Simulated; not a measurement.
**Bi2Te3: symmetry broken, then relaxed**

Aim: for Bi2Te3, break the symmetry and see whether a relaxation comes back and disturb the structure and relax it again.

Computed with an electronic-structure code (DFT PBE, scalar-relativistic, plane waves, PAW, unless a step's input says otherwise).

2 further runs of the same task are left out: 2 set aside as unsound or not needed.

## (1) Starting point

The structure is trigonal, space group R-3m (No. 166). The conventional cell has a = 4.447 Å, b = 4.447 Å, c = 32.169 Å, α = 90.00°, β = 90.00°, γ = 120.00°. Around Bi (site symmetry 3m) lie 6 Te at 3.09 to 3.29 Å. Around Te (site symmetry -3m) lie 6 Bi at 3.29 Å. Around Te (site symmetry 3m) lie 3 Bi at 3.09 Å.

Coordinates:

```cif
data_structure
_symmetry_space_group_name_H-M 'R-3m:H'
_symmetry_Int_Tables_number 166
_cell_length_a 4.4465
_cell_length_b 4.4465
_cell_length_c 32.1687
_cell_angle_alpha 90.000
_cell_angle_beta 90.000
_cell_angle_gamma 120.000
_cell_volume 550.82
loop_
_atom_site_label
_atom_site_type_symbol
_atom_site_symmetry_multiplicity
_atom_site_Wyckoff_symbol
_atom_site_fract_x
_atom_site_fract_y
_atom_site_fract_z
_atom_site_occupancy
Bi1 Bi 6 c 0.66667 0.33333 0.73054 1
Te1 Te 3 a 0.00000 0.00000 0.00000 1
Te2 Te 6 c 0.33333 0.66667 0.88270 1
```

It is the result of an earlier relaxation at this level (volume 36.72 Å³/atom; gap on the mesh: 0.55 eV).

## (2) The undisturbed cell

input.yaml reads:

```yaml
crystal:
  lattice:
    - [2.223274693, 1.2836082425, 10.7228912661]
    - [-2.223274693, 1.2836082425, 10.7228912661]
    - [0.0, -2.5672164849, 10.7228912661]
  atoms:
    - { symbol: Bi, position: [0.3972076327, 0.3972076327, 0.3972076327] }
    - { symbol: Bi, position: [0.6027923673, 0.6027923673, 0.6027923673] }
    - { symbol: Te, position: [0.0, 0.0, 0.0] }
    - { symbol: Te, position: [0.2160333224, 0.2160333224, 0.2160333224] }
    - { symbol: Te, position: [0.7839666776, 0.7839666776, 0.7839666776] }
basis:
  ecutwfc: 420
kpoints:
  mp_grid: { grid: [6, 6, 6] }
hamiltonian:
  xc: pbe
scf:
  occupations: { method: gaussian, width: 0.05 }
output:
  forces: true
  stress: true
  eigenvalues: true
```

Run with:

```sh
$ dft run input.yaml --threads 2 --pin off --max-ram 5120MiB --backend cpu --events-out ev --progress --plain --runs-dir out
```

Log (excerpt; [...] marks lines left out):

```text
Warning: RAYON_NUM_THREADS=2 ignored (pool sized by the plan → 2); use --threads N
[...]
Pseudopotentials: kind: paw
Pseudopotential: Bi, paw, valence charge 15, recommended cutoff 420 eV (normal), Bi.paw
Pseudopotential: Te, paw, valence charge 16, recommended cutoff 420 eV (normal), Te.paw
Functional definition: PBE
[...]
Crystal: 5 atoms, lattice volume = 183.607 Å³
Basis set: ecut = 420 eV, 3617 PW (Γ), FFT grids on a1−a3, a2−a3, a3, exchange–correlation on 60×60×150 points (8 copies of the dense FFT grid, shifted against one another)
Bands: 47, of which v1, the nominal top of the filled ones, is band 39 counted from 1 (38 counted from 0)
Symmetry: 12 space group operations
[...]
SCF converged after 7 iterations
Free energy (F): -45734.174024 eV
[...]
E sigma→0 (E₀):  -45734.174024 eV
Fermi energy:    8.126918 eV
[...]
--- Forces (eV/Å), atoms counted from 1 ---
  atom   1  Bi     0.00000000    -0.00000000    -0.02640888
  atom   2  Bi     0.00000000     0.00000000     0.02640888
  atom   3  Te    -0.00000000     0.00000000     0.00000000
  atom   4  Te     0.00000000    -0.00000000    -0.02332340
  atom   5  Te     0.00000000     0.00000000     0.02332340
[...]
--- Stress (GPa, compression-positive) ---
       -0.018234       0.000000       0.000000
        0.000000      -0.018234       0.000000
        0.000000       0.000000      -0.002101
  P = ⅓ Tr σ = -0.0129 GPa (-0.129 kbar)
--- Band table (eV; the first three rows and the last of 32) ---
[...]
```

Run time: 7.3 s. Hardware: 2 threads of Arm Neoverse V1, shared host; peak memory 0.55 GiB.

Reference values: F = -45734.1740 eV; pressure -0.01 GPa; largest force 0.026 eV/Å; gap on the mesh 0.55 eV.

## (3) Breaking the symmetry

Cell sheared at random, sigma 0.1, atoms nudged by 0.01 Å. Displacements in the unstrained cell, with the mean shift removed:

```
atom  ux (Å)  uy (Å)  uz (Å)
 Bi1   0.001   0.003  -0.019
 Bi2  -0.002  -0.001  -0.007
 Te3   0.002  -0.005   0.011
 Te4   0.006   0.013   0.028
 Te5  -0.006  -0.010  -0.013
```

Strain (xx, yy, zz, yz, xz, xy; engineering shear): (0.0139, -0.0277, 0.0138, 0.1389, -0.0543, -0.0610).

## (4) Single point of the disturbed structure

input.yaml reads:

```yaml
crystal:
  lattice:
    - [1.9238763983, 1.9247685073, 10.8994214697]
    - [-2.5845001085, 2.0603127545, 11.0201689651]
    - [-0.2129270937, -1.7516673035, 10.6924392875]
  atoms:
    - { symbol: Bi, position: [0.3971867351, 0.3968275936, 0.3958553068] }
    - { symbol: Bi, position: [0.6019492073, 0.6030473896, 0.6027134594] }
    - { symbol: Te, position: [0.0001292269, -0.000804119, 0.0017199639] }
    - { symbol: Te, position: [0.2199400911, 0.2172925006, 0.2134852894] }
    - { symbol: Te, position: [0.7807947396, 0.7836366351, 0.7862259804] }
basis:
  ecutwfc: 420
kpoints:
  mp_grid: { grid: [6, 6, 6] }
hamiltonian:
  xc: pbe
scf:
  occupations: { method: gaussian, width: 0.05 }
output:
  forces: true
  stress: true
  eigenvalues: true
  write_density: true
  write_potential: true
  elf: true
  volumetric_format: npy
```

Run with:

```sh
$ dft run input.yaml --threads 2 --pin off --max-ram 5120MiB --backend cpu --events-out ev --progress --plain --runs-dir out
```

Log:

```text
Warning: RAYON_NUM_THREADS=2 ignored (pool sized by the plan → 2); use --threads N
basis.fft_grid_basis auto: the FFT boxes are laid along the combinations [[1, -1, 0], [1, 0, 0], [-1, 0, 1]] of the cell's own vectors, 4.512, 11.234 and 4.257 Å long. The dense box has 32×80×30 points. Along the cell's own vectors, as sized, it would have 80×80×75, 6.25 times as many. basis.fft_grid_basis: typed keeps the cell's own vectors: state it where this run's energies or levels are differenced outside the engine with another run's, or held beside a run that keeps those vectors. Those combinations have planes normal to reciprocal vector 3, as the cell's own vectors have. Each planar average written beside output.write_density, output.write_potential has a row for each plane of the box: 30. The volumetric files lie along those combinations, not along the cell's own vectors: a cube or XSF file states them, and fields.json those of NumPy files.
Engine: dft, aarch64-unknown-linux-gnu
[... 4 set-up lines as earlier in the session ...]
  parameter kappa = 0.804
  parameter beta = 0.06672455060314922
  exchange = pbe_x(kappa = kappa, mu = beta*pi^2/3)
  correlation = pbe_c(beta = beta)
Crystal: 5 atoms, lattice volume = 182.319 Å³
Basis set: ecut = 420 eV, 3583 PW (Γ), FFT grids on a1−a2, a1, −a1+a3, exchange–correlation on 64×160×60 points (8 copies of the dense FFT grid, shifted against one another)
Bands: 47, of which v1, the nominal top of the filled ones, is band 39 counted from 1 (38 counted from 0)
Symmetry: 1 space group operations
Space group: P1 (ITA 1), of the structure as read, at distance tolerance 5.7e-5 Å
k-points: 112 of 216 (time reversal used)
Non-local potential: Bi, projectors of the file, l = 0: 2, l = 1: 2, l = 2: 2, l = 3: 2
Non-local potential: Te, projectors of the file, l = 0: 2, l = 1: 2, l = 2: 2, l = 3: 2
PAW form: soft (Blöchl's): semilocal exchange-correlation on the pseudo side does not see the compensation charge
PAW one-centre angular grid: Bi, 590 points (default); XC on 64 Gauss nodes
PAW one-centre angular grid: Te, 590 points (default); XC on 64 Gauss nodes
Initial density: superposition of atomic densities (neutral atoms: chi_scale 0, normalization atom), corrected by the library's trained network
Initial wavefunctions: pseudopotential atomic-orbital guess
Functional: x = pbe(κ = 0.804, μ = 0.2195149727645171), c = pbe(β = 0.06672455060314922)
SCF iter   1: F=—  HF=-45733.789994 eV  |F-HF|=—  |Δ(HF+E_count)|=         —  Δρ=1.43e-3  dr2=7.74e-3  ethr=1.77e-3  ⟨swp⟩=9.4  Hψ=23108  notcnv=0  defer=11
preconditioner: auto → Resta (q_TF=auto, 2.368 Å⁻¹)  ε∞=4.1  [insulator: Δε(μ)=0.300 eV  Ē_g=8.283 eV  σ=0.050 eV  W_gap=1.00  n_scr=46 (ndim 8)  ℏωp=14.6 eV  f_vac=0.041  D(μ)=0.00/eV (n_scr^D=0)  ε∞_Penn≈4.1]
SCF iter   2: F=—  HF=-45733.786270 eV  |F-HF|=—  |Δ(HF+E_count)|=   3.72e-3  Δρ=7.73e-4  dr2=2.63e-3  ethr=9.92e-6  ⟨swp⟩=2.0  Hψ=10624  notcnv=0  defer=66
SCF iter   3: F=—  HF=-45733.786162 eV  |F-HF|=—  |Δ(HF+E_count)|=   1.08e-4  Δρ=4.38e-4  dr2=6.63e-4  ethr=3.38e-6  ⟨swp⟩=2.0  Hψ=5567  notcnv=0  defer=66
SCF iter   4: F=—  HF=-45733.786223 eV  |F-HF|=—  |Δ(HF+E_count)|=   6.09e-5  Δρ=1.37e-4  dr2=4.93e-5  ethr=8.49e-7  ⟨swp⟩=2.0  Hψ=6573  notcnv=0  defer=66
SCF iter   5: F=—  HF=-45733.786193 eV  |F-HF|=—  |Δ(HF+E_count)|=   3.00e-5  Δρ=6.85e-5  dr2=1.20e-5  ethr=6.32e-8  ⟨swp⟩=2.2  Hψ=6852  notcnv=0  defer=66
SCF iter   6: F=—  HF=-45733.786200 eV  |F-HF|=—  |Δ(HF+E_count)|=   7.18e-6  Δρ=1.93e-5  dr2=1.46e-6  ethr=1.54e-8  ⟨swp⟩=2.4  Hψ=8517  notcnv=0  defer=66
SCF iter   7: F=—  HF=-45733.786201 eV  |F-HF|=—  |Δ(HF+E_count)|=   6.75e-7  Δρ=8.56e-6  dr2=8.17e-7  ethr=1.87e-9  ⟨swp⟩=2.9  Hψ=9149  notcnv=0  defer=66
SCF iter   8: F=-45733.786201 eV  HF=-45733.786201 eV  |F-HF|=8.87e-9  |Δ(HF+E_count)|=   3.20e-8  Δρ=2.52e-6  dr2=1.47e-8  ethr=1.28e-10  ⟨swp⟩=14.3  Hψ=42054  notcnv=0
SCF 1 converged in 8 iterations: F = -45733.786201 eV  dr2 = 1.47e-8
SCF converged after 8 iterations
Free energy (F): -45733.786201 eV
Harris-Foulkes:  -45733.786201 eV  (|F-HF|=8.87e-9)
Internal energy: -45733.786201 eV  (E = F + TS)
E sigma→0 (E₀):  -45733.786201 eV
Entropy (-TS):   -0.000000 eV (-0.000 meV/atom)
Fermi energy:    8.159078 eV
--- Per-component energies (eV) ---
  E_band       = -1066.930019
  E_kinetic    = 1142.848988
  E_local      = -7522.480704  (includes V_loc(G=0)·N_el)
  E_nonlocal   = 191.762478
  E_hartree    = 3716.555719
  E_xc         = -675.490738
  E_vxc        = -600.488692  (∫ρ·V_xc dr)
  E_paw        = -35312.565829  (= ΣΔE_a)
  E_vpaw       = -1711.685069  (= ΣTr[D̂ρ^β])
  E_aug_tail   = -0.001424  (compensation charges beyond the density's cutoff)
  E_ewald      = -7274.414690
  E_smearing   = -0.000000  (= −TS)
  E_closure    = 0.000000  (closes the sum)
  Σ components = -45733.786201   (vs F -45733.786201, Δ=0.00e0)
--- Forces (eV/Å), atoms counted from 1 ---
  atom   1  Bi    -0.10950317     0.28221245     0.09335365
  atom   2  Bi     0.13283234    -0.35999136     0.16351224
  atom   3  Te    -0.02376349     0.04675345    -0.09233126
  atom   4  Te    -0.26797679     0.79277759    -0.24587002
  atom   5  Te     0.26841078    -0.76175117     0.08133812
  max |Σ_I F_I| component: 2.73e-6 eV/Å
--- Stress (GPa, compression-positive) ---
        2.594522       0.565921       1.499929
        0.565921      -0.327588      -4.287274
        1.499929      -4.287274       0.776469
  P = ⅓ Tr σ = 1.0145 GPa (10.145 kbar)
--- Band table (eV; the first three rows and the last of 112) ---
  k-point 0: bands = ["-28.3916", "-28.3913", "-28.3744", "-28.3564", "-28.3511", "-28.2935", "-28.2919", "-28.2768", "-28.2597", "-28.2542", "-28.1667", "-28.1629", "-28.1374", "-28.1152", "-28.1108", "-15.0224", "-15.0119", "-15.0068", "-14.9982", "-14.9886", "-14.9706", "-14.9598", "-14.9551", "-14.9459", "-14.9369", "-4.8902", "-4.3485", "-2.7989", "-0.7776", "-0.0306", "5.8383", "6.1079", "6.1576", "6.1812", "7.2473", "7.3162", "7.4004", "7.6024", "7.9093", "8.5081", "8.9694", "9.4022", "9.4318", "10.3418", "10.9499", "13.1112", "13.7799"]
  k-point 1: bands = ["-28.3914", "-28.3914", "-28.3743", "-28.3561", "-28.3511", "-28.2934", "-28.2919", "-28.2767", "-28.2594", "-28.2543", "-28.1668", "-28.1628", "-28.1374", "-28.1149", "-28.1106", "-15.0217", "-15.0107", "-15.0059", "-14.9986", "-14.9892", "-14.9696", "-14.9587", "-14.9543", "-14.9463", "-14.9374", "-4.6644", "-4.1699", "-2.6430", "-0.9474", "-0.1596", "5.3331", "5.5122", "5.6326", "5.9359", "6.1867", "6.9510", "7.0916", "7.1924", "7.4940", "9.0132", "9.3768", "9.8922", "10.3933", "10.6126", "10.9099", "12.8627", "13.5648"]
  k-point 2: bands = ["-28.3916", "-28.3910", "-28.3742", "-28.3557", "-28.3512", "-28.2934", "-28.2918", "-28.2765", "-28.2589", "-28.2545", "-28.1668", "-28.1627", "-28.1376", "-28.1145", "-28.1103", "-15.0247", "-15.0061", "-15.0025", "-14.9991", "-14.9898", "-14.9721", "-14.9545", "-14.9511", "-14.9467", "-14.9379", "-4.0574", "-3.7217", "-2.3428", "-1.4138", "-0.5957", "3.9857", "4.8257", "4.9903", "5.4662", "5.5602", "6.0070", "6.5842", "6.9829", "7.3978", "8.7608", "9.7267", "9.7867", "10.6675", "11.2355", "11.4967", "12.1347", "14.3355"]
  k-point 111: bands = ["-28.3916", "-28.3913", "-28.3744", "-28.3564", "-28.3511", "-28.2935", "-28.2919", "-28.2768", "-28.2597", "-28.2543", "-28.1667", "-28.1629", "-28.1374", "-28.1152", "-28.1108", "-15.0224", "-15.0119", "-15.0069", "-14.9982", "-14.9886", "-14.9706", "-14.9598", "-14.9551", "-14.9459", "-14.9369", "-4.8400", "-4.4515", "-2.6184", "-1.1480", "0.2468", "5.7240", "5.7760", "6.3224", "6.6315", "7.1521", "7.2553", "7.3823", "7.5796", "7.6230", "8.7180", "9.1082", "9.3603", "9.7087", "10.2196", "10.6477", "13.0069", "13.7686"]
```

Run time: 66 s. Hardware: 2 threads of Arm Neoverse V1, shared host; peak memory 0.86 GiB.

Density in a lattice plane of the grid's cell (edges 4.51 and 4.26 Å, at 0.001 of the third edge), which holds Te.

Ten even steps from ' ' (0.03 e/Å³) to '@' (17.42 e/Å³):
```
##++--..                                ..--**%%
==::..                                  ..::====
..                                        ......
                                                
                                                
                                                
                                                
                                                
                                                
                                                
                                                
                                                
                                                
                                                
....::..                                        
==++==--..                                  ..::
%%%%**--..                                ..--++
@@%%++::..                                ::++%%
```
Columns run along the first of these edges and rows up along the second, over one cell in 24 and 18 even steps from the bottom left corner. Atoms in the plane (fractional): Te at (0.00, 0.00).

ELF in the same plane.

Values, 12 rows by 12 columns:
```
0.03 0.28 0.53 0.63 0.35 0.10 0.08 0.30 0.61 0.54 0.32 0.04
0.37 0.53 0.65 0.47 0.16 0.06 0.11 0.38 0.63 0.54 0.42 0.28
0.59 0.65 0.51 0.20 0.07 0.05 0.13 0.39 0.64 0.61 0.55 0.54
0.64 0.44 0.18 0.07 0.05 0.05 0.11 0.32 0.59 0.68 0.67 0.67
0.26 0.11 0.07 0.07 0.07 0.06 0.08 0.19 0.40 0.54 0.56 0.46
0.08 0.11 0.19 0.22 0.17 0.09 0.06 0.09 0.16 0.21 0.18 0.11
0.27 0.48 0.58 0.56 0.42 0.20 0.08 0.06 0.07 0.07 0.07 0.11
0.64 0.67 0.67 0.68 0.59 0.33 0.12 0.06 0.05 0.07 0.18 0.45
0.58 0.53 0.54 0.60 0.64 0.40 0.13 0.06 0.07 0.21 0.51 0.65
0.35 0.27 0.41 0.54 0.63 0.38 0.12 0.07 0.16 0.48 0.64 0.52
0.03 0.03 0.31 0.54 0.61 0.30 0.09 0.10 0.35 0.63 0.53 0.27
0.35 0.03 0.40 0.59 0.54 0.18 0.07 0.18 0.54 0.59 0.40 0.03
```
Columns run along the first of these edges and rows up along the second, over one cell in 12 and 12 even steps from the bottom left corner. Atoms in the plane (fractional): Te at (0.00, 0.00).

Both are smooth fields of the valence electrons: close to the nuclei they are not physical.

Maxima of ELF outside the ion cores: 0.76 beside Te, off the lines to its neighbours, 1.3 Å from Te; 0.67 on the Te–Bi line, 1.4 Å from Te.

[end of part 1 of 3]
